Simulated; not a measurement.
# C₃H₁₀GaN: one molecule under many settings

How do the results and run time of C₃H₁₀GaN respond when the settings are drawn wide?

The runs use an electronic-structure code, Gaussian basis; the settings change from run to run.

**1. The relaxed structure**

The structure was relaxed beforehand with PBE0-D4 in a triple-zeta def2 set.

SMILES `CC[N](C)[GaH2]`, 15 atoms, charge 0, spin multiplicity 1.

Atoms are counted from 1 here; the program's logs count them from 0.

Bond lengths: C1–C2 1.511 Å, C1–H6 1.093 Å, C1–H7 1.093 Å, C1–H8 1.092 Å, C2–N3 1.444 Å, C2–H9 1.102 Å, C2–H10 1.102 Å, N3–C4 1.443 Å, N3–Ga5 1.825 Å, C4–H11 1.092 Å, C4–H12 1.100 Å, C4–H13 1.100 Å, Ga5–H14 1.558 Å, Ga5–H15 1.564 Å. Angles: C2–C1–H6 111.5°, C2–C1–H7 111.5°, C2–C1–H8 109.9°, H6–C1–H7 107.8°, H6–C1–H8 108.0°, H7–C1–H8 108.0°, C1–C2–N3 114.7°, C1–C2–H9 109.1°, C1–C2–H10 109.1°, N3–C2–H9 109.1°, N3–C2–H10 109.1°, H9–C2–H10 105.4°, C2–N3–C4 111.6°, C2–N3–Ga5 128.1°, C4–N3–Ga5 120.3°, N3–C4–H11 110.8°, N3–C4–H12 111.5°, N3–C4–H13 111.5° and more.

As a file:

```
atom    x (Å)    y (Å)    z (Å)
  C1   0.3905   1.3183  -1.3721
  C2  -0.0790  -0.0730  -1.0148
  N3  -0.1039  -0.3558   0.4009
  C4  -0.5631  -1.6979   0.6661
 Ga5   0.3589   0.7482   1.7789
  H6   1.4098   1.5000  -1.0224
  H7  -0.2548   2.0841  -0.9346
  H8   0.3787   1.4471  -2.4563
  H9   0.5656  -0.8111  -1.5193
 H10  -1.0868  -0.2310  -1.4323
 H11  -0.5765  -1.8987   1.7389
 H12  -1.5799  -1.8595   0.2794
 H13   0.0859  -2.4473   0.1901
 H14   0.8572   2.2001   1.5151
 H15   0.1974   0.0766   3.1823
```

**2. PBE-QIDH/aug-cc-pVDZ**

in.yaml reads:

```yaml
crystal:
  periodic: [false, false, false]
  atoms:
    - {symbol: C, position_ang: [0.390510, 1.318253, -1.372083]}
    - {symbol: C, position_ang: [-0.079007, -0.073005, -1.014769]}
    - {symbol: N, position_ang: [-0.103896, -0.355803, 0.400949]}
    - {symbol: C, position_ang: [-0.563135, -1.697872, 0.666084]}
    - {symbol: Ga, position_ang: [0.358892, 0.748238, 1.778939]}
    - {symbol: H, position_ang: [1.409783, 1.499989, -1.022358]}
    - {symbol: H, position_ang: [-0.254825, 2.084052, -0.934639]}
    - {symbol: H, position_ang: [0.378662, 1.447086, -2.456313]}
    - {symbol: H, position_ang: [0.565647, -0.811143, -1.519269]}
    - {symbol: H, position_ang: [-1.086804, -0.230954, -1.432284]}
    - {symbol: H, position_ang: [-0.576477, -1.898698, 1.738884]}
    - {symbol: H, position_ang: [-1.579915, -1.859537, 0.279411]}
    - {symbol: H, position_ang: [0.085924, -2.447281, 0.190081]}
    - {symbol: H, position_ang: [0.857239, 2.200089, 1.515087]}
    - {symbol: H, position_ang: [0.197422, 0.076585, 3.182299]}
basis:
  gaussian: {orbitals: aug-cc-pVDZ}
hamiltonian: {xc: {name: PBE-QIDH}}
output: {forces: true}
```

On the command line:

```sh
$ dft run in.yaml --threads 4 --pin off --events-out ev --progress --plain --max-ram 11315MiB
```

The program printed (excerpt; [...] marks lines left out):

```text
Functional definition: PBE-QIDH
  name "PBE-QIDH"
  cite "Brémond, Sancho-García, Pérez-Jiménez & Adamo, J. Chem. Phys. 141, 031101 (2014) doi:10.1063/1.4890314"
  cite "Perdew, Burke & Ernzerhof, Phys. Rev. Lett. 77, 3865 (1996) doi:10.1103/PhysRevLett.77.3865"
[...]
2189 factors; integrals over basis functions are off by at most 7.6e-4 eV
[...]
mean field -57109.23200629 eV, -2098.7255662035 hartree, gradient 4.4e-6 eV, S^2 0.000000; 0 other end points of the search recorded, 0 dependent functions left out
13 core orbitals not correlated: weight in the atoms' cores, before any rotation towards them, 1.000 or more for the frozen orbitals, at most 0.000 for the correlated occupied ones
reference -57109.23203213 eV, -2098.7255671529 hartree; 20, 20 occupied and 185, 185 virtual orbitals, 2189 factors
second order -22.94804851 eV of doubles, -0.00000000 eV of singles
[...]
Total energy: -57116.88138163 eV, -2099.0066755623 hartree
Atom 0 at     0.390510     1.318253    -1.372083 Å, force     0.001577    -0.006745     0.064821 eV/Å
Atom 1 at    -0.079007    -0.073005    -1.014769 Å, force    -0.015890    -0.035133    -0.056457 eV/Å
Atom 2 at    -0.103896    -0.355803     0.400949 Å, force     0.018729     0.056335    -0.024374 eV/Å
Atom 3 at    -0.563135    -1.697872     0.666084 Å, force    -0.012622    -0.031893    -0.014752 eV/Å
Atom 4 at     0.358892     0.748238     1.778939 Å, force     0.037904     0.083042     0.129508 eV/Å
Atom 5 at     1.409783     1.499989    -1.022358 Å, force     0.098424    -0.002158     0.035967 eV/Å
Atom 6 at    -0.254825     2.084052    -0.934639 Å, force    -0.074178     0.058911     0.044877 eV/Å
Atom 7 at     0.378662     1.447086    -2.456313 Å, force    -0.006552    -0.001446    -0.109418 eV/Å
Atom 8 at     0.565647    -0.811143    -1.519269 Å, force     0.053523    -0.045169    -0.024364 eV/Å
Atom 9 at    -1.086804    -0.230954    -1.432284 Å, force    -0.072272    -0.001189    -0.017755 eV/Å
Atom 10 at    -0.576477    -1.898698     1.738884 Å, force     0.001538    -0.011230     0.101119 eV/Å
Atom 11 at    -1.579915    -1.859537     0.279411 Å, force    -0.077745     0.002619    -0.033443 eV/Å
Atom 12 at     0.085924    -2.447281     0.190081 Å, force     0.059213    -0.045467    -0.040644 eV/Å
Atom 13 at     0.857239     2.200089     1.515087 Å, force    -0.021603    -0.061230     0.012171 eV/Å
Atom 14 at     0.197422     0.076585     3.182299 Å, force     0.009957     0.040754    -0.067257 eV/Å
Dipole moment:    -0.030572    -0.061154    -0.166494 e Å
```

Run time: 11 s. Hardware: 4 threads of Intel Xeon 6975P-C, shared host; peak memory 0.94 GiB.

Largest force 0.158 eV/Å, dipole 0.86 D.

**3. r2SCAN0/aug-cc-pVTZ**

Options: D3(BJ) dispersion.

in.yaml, as its differences from that of step 2:

```diff
@@ -19,4 +19,3 @@
 basis:
-  gaussian: {orbitals: aug-cc-pVDZ}
-hamiltonian: {xc: {name: PBE-QIDH}}
-output: {forces: true}
+  gaussian: {orbitals: aug-cc-pVTZ}
+hamiltonian: {xc: {name: r2SCAN0}, dispersion: d3bj}
```

Same command.

The program printed (excerpt; [...] marks lines left out):

```text
Warning: the engine holds no damping parameters fitted to this dispersion correction and functional, so the run takes those fitted to r2scan0 beside the three-body term, which d3bj leaves out (hamiltonian.dispersion, under Limitations)
Functional definition: r2SCAN0
  name "r2SCAN0"
  cite "Bursch, Neugebauer, Ehlert & Grimme, J. Chem. Phys. 156, 134105 (2022) doi:10.1063/5.0086040"
  cite "Furness, Kaplan, Ning, Perdew & Sun, J. Phys. Chem. Lett. 11, 8208 (2020) doi:10.1021/acs.jpclett.0c02405"
  cite "Furness, Kaplan, Ning, Perdew & Sun, J. Phys. Chem. Lett. 11, 9248 (2020) doi:10.1021/acs.jpclett.0c03077"
  parent r2scan
[...]
1915 factors; their error is unknown
[...]
mean field -57140.48185751 eV, -2099.8739770539 hartree, gradient 1.2e-5 eV, S^2 0.000000; 0 other end points of the search recorded, 0 dependent functions left out
reference -57140.48187706 eV, -2099.8739777722 hartree; 33, 33 occupied and 440, 440 virtual orbitals, 1915 factors
Total energy: -57140.58618646 eV, -2099.8778110720 hartree
```

It took 9.5 s on 4 threads of Intel Xeon 6975P-C, shared host; peak memory 1.7 GiB.

**4. PBE0-DH/def2-mTZVP**

Options: charge +1, multiplicity 2, atoms shaken by 0.08 Å, density fitting with def2-universal-jkfit, the search for lower states set to full.

in.yaml reads:

```yaml
crystal:
  periodic: [false, false, false]
  atoms:
    - {symbol: C, position_ang: [0.326988, 1.339430, -1.366700]}
    - {symbol: C, position_ang: [-0.045692, -0.037825, -0.934524]}
    - {symbol: N, position_ang: [-0.011255, -0.373414, 0.374425]}
    - {symbol: C, position_ang: [-0.605389, -1.844612, 0.712497]}
    - {symbol: Ga, position_ang: [0.472932, 0.756782, 1.740920]}
    - {symbol: H, position_ang: [1.309665, 1.403019, -1.078589]}
    - {symbol: H, position_ang: [-0.218066, 2.038597, -0.913368]}
    - {symbol: H, position_ang: [0.425030, 1.488981, -2.291141]}
    - {symbol: H, position_ang: [0.608669, -0.917963, -1.462220]}
    - {symbol: H, position_ang: [-1.063417, -0.236794, -1.292253]}
    - {symbol: H, position_ang: [-0.670572, -1.910101, 1.667209]}
    - {symbol: H, position_ang: [-1.590438, -1.840206, 0.311758]}
    - {symbol: H, position_ang: [0.176875, -2.557159, 0.252664]}
    - {symbol: H, position_ang: [0.711211, 2.203507, 1.569226]}
    - {symbol: H, position_ang: [0.181690, 0.133219, 3.216211]}
basis:
  gaussian: {orbitals: def2-mTZVP, fitting: {mean_field: def2-universal-jkfit}}
total_charge: 1
magnetization: {spin_polarized: true, initial_magnetization: 1}
hamiltonian: {xc: {name: PBE0-DH}}
scf: {lower_state_search: full}
```

Launched as before.

The program printed (excerpt; [...] marks lines left out):

```text
Functional definition: PBE0-DH
  name "PBE0-DH"
  cite "Brémond & Adamo, J. Chem. Phys. 135, 024106 (2011) doi:10.1063/1.3604569"
  cite "Perdew, Burke & Ernzerhof, Phys. Rev. Lett. 77, 3865 (1996) doi:10.1103/PhysRevLett.77.3865"
[...]
748 factors; integrals over basis functions are off by at most 7.1e-1 eV
[...]
mean field -57113.66102169 eV, -2098.8883295171 hartree, gradient 2.9e-6 eV, S^2 0.760166; 4 other end points of the search recorded, 0 dependent functions left out
13 core orbitals not correlated: weight in the atoms' cores, before any rotation towards them, 1.000 or more for the frozen orbitals, at most 0.000 for the correlated occupied ones
reference -57113.66104488 eV, -2098.8883303693 hartree; 20, 19 occupied and 109, 110 virtual orbitals, 748 factors
second order -25.02108908 eV of doubles, -0.00000000 eV of singles
Total energy: -57116.78868101 eV, -2099.0032688772 hartree
```

It took 9 s on 4 threads of Intel Xeon 6975P-C, shared host; peak memory 0.62 GiB.

⟨S²⟩ 0.760.

**5. B3LYP5/STO-3G**

in.yaml reads:

```yaml
crystal:
  periodic: [false, false, false]
  atoms:
    - {symbol: C, position_ang: [0.390510, 1.318253, -1.372083]}
    - {symbol: C, position_ang: [-0.079007, -0.073005, -1.014769]}
    - {symbol: N, position_ang: [-0.103896, -0.355803, 0.400949]}
    - {symbol: C, position_ang: [-0.563135, -1.697872, 0.666084]}
    - {symbol: Ga, position_ang: [0.358892, 0.748238, 1.778939]}
    - {symbol: H, position_ang: [1.409783, 1.499989, -1.022358]}
    - {symbol: H, position_ang: [-0.254825, 2.084052, -0.934639]}
    - {symbol: H, position_ang: [0.378662, 1.447086, -2.456313]}
    - {symbol: H, position_ang: [0.565647, -0.811143, -1.519269]}
    - {symbol: H, position_ang: [-1.086804, -0.230954, -1.432284]}
    - {symbol: H, position_ang: [-0.576477, -1.898698, 1.738884]}
    - {symbol: H, position_ang: [-1.579915, -1.859537, 0.279411]}
    - {symbol: H, position_ang: [0.085924, -2.447281, 0.190081]}
    - {symbol: H, position_ang: [0.857239, 2.200089, 1.515087]}
    - {symbol: H, position_ang: [0.197422, 0.076585, 3.182299]}
basis:
  gaussian: {orbitals: STO-3G}
hamiltonian: {xc: {name: B3LYP5}}
output: {forces: true}
```

The command is unchanged.

The program printed (excerpt; [...] marks lines left out):

```text
Functional definition: B3LYP5
  name "B3LYP5"
  cite "Stephens, Devlin, Chabalowski & Frisch, J. Phys. Chem. 98, 11623 (1994) doi:10.1021/j100096a001"
  cite "Becke, Phys. Rev. A 38, 3098 (1988) doi:10.1103/PhysRevA.38.3098"
  cite "Lee, Yang & Parr, Phys. Rev. B 37, 785 (1988) doi:10.1103/PhysRevB.37.785"
  cite "Vosko, Wilk & Nusair, Can. J. Phys. 58, 1200 (1980) doi:10.1139/p80-159"
[...]
608 factors; integrals over basis functions are off by at most 4.7e-5 eV
[...]
mean field -56461.94772066 eV, -2074.9383074516 hartree, gradient 2.4e-5 eV, S^2 0.000000; 4 other end points of the search recorded, 0 dependent functions left out
[...]
reference -56461.94793675 eV, -2074.9383153927 hartree; 33, 33 occupied and 15, 15 virtual orbitals, 608 factors
Total energy: -56461.94793675 eV, -2074.9383153927 hartree
[...]
Atom 5 at     1.409783     1.499989    -1.022358 Å, force     0.288513    -0.000453     0.114123 eV/Å
Atom 6 at    -0.254825     2.084052    -0.934639 Å, force    -0.213211     0.176420     0.140114 eV/Å
Atom 7 at     0.378662     1.447086    -2.456313 Å, force    -0.019875     0.002834    -0.387498 eV/Å
Atom 8 at     0.565647    -0.811143    -1.519269 Å, force     0.271415    -0.291002    -0.194679 eV/Å
Atom 9 at    -1.086804    -0.230954    -1.432284 Å, force    -0.410330    -0.051806    -0.158880 eV/Å
Atom 10 at    -0.576477    -1.898698     1.738884 Å, force     0.007101    -0.041430     0.405611 eV/Å
Atom 11 at    -1.579915    -1.859537     0.279411 Å, force    -0.376271    -0.067815    -0.174995 eV/Å
Atom 12 at     0.085924    -2.447281     0.190081 Å, force     0.232667    -0.282459    -0.207579 eV/Å
Atom 13 at     0.857239     2.200089     1.515087 Å, force    -1.050642    -3.056351     0.523740 eV/Å
Atom 14 at     0.197422     0.076585     3.182299 Å, force     0.258375     1.171354    -2.881101 eV/Å
Dipole moment:    -0.109002    -0.252791    -0.375372 e Å
```

Wall time 0.85 s (4 threads of Intel Xeon 6975P-C, shared host).

Largest force 9.028 eV/Å, dipole 2.24 D.

**6. HSE06/def2-TZVPP**

Options: a grid of angular degree 11, D3(BJ) with three-body dispersion, the search for lower states set to light.

in.yaml, as its differences from that of step 5:

```diff
@@ -19,4 +19,4 @@
 basis:
-  gaussian: {orbitals: STO-3G}
-hamiltonian: {xc: {name: B3LYP5}}
-output: {forces: true}
+  gaussian: {orbitals: def2-TZVPP, final_grid: {core_spheres: 5, valence_spheres: 4, degree: 11}}
+hamiltonian: {xc: {name: HSE06}, dispersion: d3bjatm}
+scf: {lower_state_search: light}
```

Same command.

The program printed (excerpt; [...] marks lines left out):

```text
Functional definition: HSE06
  name "HSE06"
  cite "Heyd, Scuseria & Ernzerhof, J. Chem. Phys. 118, 8207 (2003) doi:10.1063/1.1564060"
  cite "Krukau, Vydrov, Izmaylov & Scuseria, J. Chem. Phys. 125, 224106 (2006) doi:10.1063/1.2404663"
  cite "Heyd & Scuseria, J. Chem. Phys. 120, 7274 (2004) doi:10.1063/1.1668634"
  cite "Ernzerhof & Perdew, J. Chem. Phys. 109, 3313 (1998) doi:10.1063/1.476928"
  cite "Perdew, Burke & Ernzerhof, Phys. Rev. Lett. 77, 3865 (1996) doi:10.1103/PhysRevLett.77.3865"
  parent pbe
[...]
  # The whole range is PBE's own exchange, as in plane waves. The composition of these papers is wPBEh.
[...]
1698 factors; their error is unknown
134 factors; integrals over basis functions are off by at most 5.2e-7 eV
[...]
mean field -57130.81834846 eV, -2099.5188496462 hartree, gradient 4.6e-5 eV, S^2 0.000000; 0 other end points of the search recorded, 0 dependent functions left out
reference -57130.81838370 eV, -2099.5188509413 hartree; 33, 33 occupied and 279, 279 virtual orbitals, 1698 factors
Total energy: -57131.03032668 eV, -2099.5266397021 hartree
```

Run time: 2.1 s. Hardware: 4 threads of Intel Xeon 6975P-C, shared host; peak memory 0.82 GiB.

**7. PBEsol/def2-TZVPP**

This run has charge +1, multiplicity 2, density fitting with def2-universal-jkfit.

in.yaml, as its differences from that of step 6:

```diff
@@ -19,4 +19,6 @@
 basis:
-  gaussian: {orbitals: def2-TZVPP, final_grid: {core_spheres: 5, valence_spheres: 4, degree: 11}}
-hamiltonian: {xc: {name: HSE06}, dispersion: d3bjatm}
-scf: {lower_state_search: light}
+  gaussian: {orbitals: def2-TZVPP, fitting: {mean_field: def2-universal-jkfit}}
+total_charge: 1
+magnetization: {spin_polarized: true, initial_magnetization: 1}
+hamiltonian: {xc: {name: PBEsol}}
+output: {forces: true}
```

Same command.

The program printed (excerpt; [...] marks lines left out):

```text
Functional definition: PBEsol
  name "PBEsol"
  cite "Perdew et al., Phys. Rev. Lett. 100, 136406 (2008) doi:10.1103/PhysRevLett.100.136406"
  cite "Perdew, Burke & Ernzerhof, Phys. Rev. Lett. 77, 3865 (1996) doi:10.1103/PhysRevLett.77.3865"
  parent pbesol
[...]
748 factors; integrals over basis functions are off by at most 1.1e0 eV
[...]
mean field -57061.73070841 eV, -2096.9799257040 hartree, gradient 4.9e-5 eV, S^2 0.752897; 3 other end points of the search recorded, 0 dependent functions left out
[...]
reference -57061.73075514 eV, -2096.9799274211 hartree; 33, 32 occupied and 279, 280 virtual orbitals, 748 factors
Total energy: -57061.73075514 eV, -2096.9799274211 hartree
Atom 0 at     0.390510     1.318253    -1.372083 Å, force    -0.045246    -0.159090     0.182488 eV/Å
Atom 1 at    -0.079007    -0.073005    -1.014769 Å, force     0.461081     1.266461     0.350992 eV/Å
[...]
Atom 5 at     1.409783     1.499989    -1.022358 Å, force     0.283458     0.058585     0.019813 eV/Å
Atom 6 at    -0.254825     2.084052    -0.934639 Å, force    -0.181539     0.221996     0.044086 eV/Å
Atom 7 at     0.378662     1.447086    -2.456313 Å, force    -0.009730     0.010200    -0.246799 eV/Å
Atom 8 at     0.565647    -0.811143    -1.519269 Å, force     0.051652    -0.468055    -0.032863 eV/Å
Atom 9 at    -1.086804    -0.230954    -1.432284 Å, force    -0.334328    -0.333203    -0.013072 eV/Å
Atom 10 at    -0.576477    -1.898698     1.738884 Å, force     0.011608    -0.011150     0.294539 eV/Å
Atom 11 at    -1.579915    -1.859537     0.279411 Å, force    -0.217724     0.020600    -0.279689 eV/Å
Atom 12 at     0.085924    -2.447281     0.190081 Å, force     0.154602    -0.110791    -0.300145 eV/Å
Atom 13 at     0.857239     2.200089     1.515087 Å, force    -0.084157    -0.203738    -0.219852 eV/Å
Atom 14 at     0.197422     0.076585     3.182299 Å, force    -0.071168    -0.156591    -0.286029 eV/Å
Dipole moment:    -0.223353    -0.553371    -0.529979 e Å
```

It took 4.2 s on 4 threads of Intel Xeon 6975P-C, shared host; peak memory 0.62 GiB.

Largest force 3.800 eV/Å, ⟨S²⟩ 0.753.

**8. wB97X-V/6-31G**

Options: high accuracy, the search for lower states set to off.

in.yaml, as its differences from that of step 7:

```diff
@@ -19,6 +19,6 @@
 basis:
-  gaussian: {orbitals: def2-TZVPP, fitting: {mean_field: def2-universal-jkfit}}
-total_charge: 1
-magnetization: {spin_polarized: true, initial_magnetization: 1}
-hamiltonian: {xc: {name: PBEsol}}
+  gaussian: {orbitals: 6-31G}
+hamiltonian: {xc: {name: wB97X-V}}
+accuracy: high
+scf: {lower_state_search: off}
 output: {forces: true}
```

Same command.

The program printed:

```text
Functional definition: wB97X-V
  name "wB97X-V"
  cite "Mardirossian & Head-Gordon, Phys. Chem. Chem. Phys. 16, 9904 (2014) doi:10.1039/C3CP54374A"
  cite "Becke, J. Chem. Phys. 107, 8554 (1997) doi:10.1063/1.475007"
  cite "Vydrov & Van Voorhis, J. Chem. Phys. 133, 244103 (2010) doi:10.1063/1.3521275"
  parameter omega = 0.3/bohr
  parameter cx = 0.167
  parameter cx1 = 0.603
  parameter cx2 = 1.194
  parameter css0 = 0.556
  parameter css1 = -0.257
  parameter cos0 = 1.219
  parameter cos1 = -1.850
  parameter b = 6.0
  parameter c = 0.01
  exchange = spin_sum(e_x_unif_sr(omega)*poly(b97_u_x, 1 - cx, cx1, cx2)) + cx*exact_x_sr(omega) + exact_x_lr(omega)
  correlation = spin_sum(e_c_pw_same_spin*poly(b97_u_same, css0, css1))
      + integral(e_c_pw_opposite_spin*poly(b97_u_opposite, cos0, cos1)) + vv10(b, c)
these checks for a lower state are left out or cut short: stability, starts, cluster_reference, orbital_swaps, neighbouring_geometries, increment
2144 factors; integrals over basis functions are off by at most 6.9e-9 eV
442 factors; integrals over basis functions are off by at most 2.2e-9 eV
mean field evaluation 1: about -57121.0407 eV, gradient 4.3e1 eV
mean field evaluation 2: about -57120.4358 eV, gradient 4.8e1 eV
mean field evaluation 4: about -57125.2447 eV, gradient 1.8e0 eV
mean field evaluation 8: about -57125.4436 eV, gradient 1.2e-1 eV
mean field evaluation 16: about -57125.4437 eV, gradient 6.0e-5 eV
mean field -57125.44365058 eV, -2099.3213331425 hartree, gradient 8.7e-8 eV, S^2 0.000000; 0 other end points of the search recorded, 0 dependent functions left out
the calculation of the forces begins
reference -57125.44365035 eV, -2099.3213331340 hartree; 33, 33 occupied and 52, 52 virtual orbitals, 2144 factors
Total energy: -57125.44365035 eV, -2099.3213331340 hartree
Atom 0 at     0.390510     1.318253    -1.372083 Å, force     0.097489     0.285236    -0.058979 eV/Å
Atom 1 at    -0.079007    -0.073005    -1.014769 Å, force    -0.085796    -0.164175    -0.527953 eV/Å
Atom 2 at    -0.103896    -0.355803     0.400949 Å, force     0.332700     0.804921     0.909213 eV/Å
Atom 3 at    -0.563135    -1.697872     0.666084 Å, force    -0.208951    -0.614609     0.161564 eV/Å
Atom 4 at     0.358892     0.748238     1.778939 Å, force    -0.108732    -0.252607    -0.394742 eV/Å
Atom 5 at     1.409783     1.499989    -1.022358 Å, force     0.139350     0.014060     0.053224 eV/Å
Atom 6 at    -0.254825     2.084052    -0.934639 Å, force    -0.094188     0.096602     0.065339 eV/Å
Atom 7 at     0.378662     1.447086    -2.456313 Å, force     0.007296     0.044220    -0.150150 eV/Å
Atom 8 at     0.565647    -0.811143    -1.519269 Å, force     0.087580    -0.078185    -0.050583 eV/Å
Atom 9 at    -1.086804    -0.230954    -1.432284 Å, force    -0.121742    -0.004813    -0.039663 eV/Å
Atom 10 at    -0.576477    -1.898698     1.738884 Å, force    -0.005027    -0.033030     0.121622 eV/Å
Atom 11 at    -1.579915    -1.859537     0.279411 Å, force    -0.105825    -0.010354    -0.035342 eV/Å
Atom 12 at     0.085924    -2.447281     0.190081 Å, force     0.072657    -0.073053    -0.044756 eV/Å
Atom 13 at     0.857239     2.200089     1.515087 Å, force    -0.014589    -0.042816     0.020417 eV/Å
Atom 14 at     0.197422     0.076585     3.182299 Å, force     0.007780     0.028603    -0.029211 eV/Å
Dipole moment:    -0.039807    -0.083687    -0.191199 e Å
Checks for a lower state left out: stability, starts, cluster_reference, orbital_swaps, neighbouring_geometries, increment
```

It took 10 s on 4 threads of Intel Xeon 6975P-C, shared host; peak memory 0.41 GiB.

Largest force 1.259 eV/Å, dipole 1.02 D.

[end of part 1 of 2]
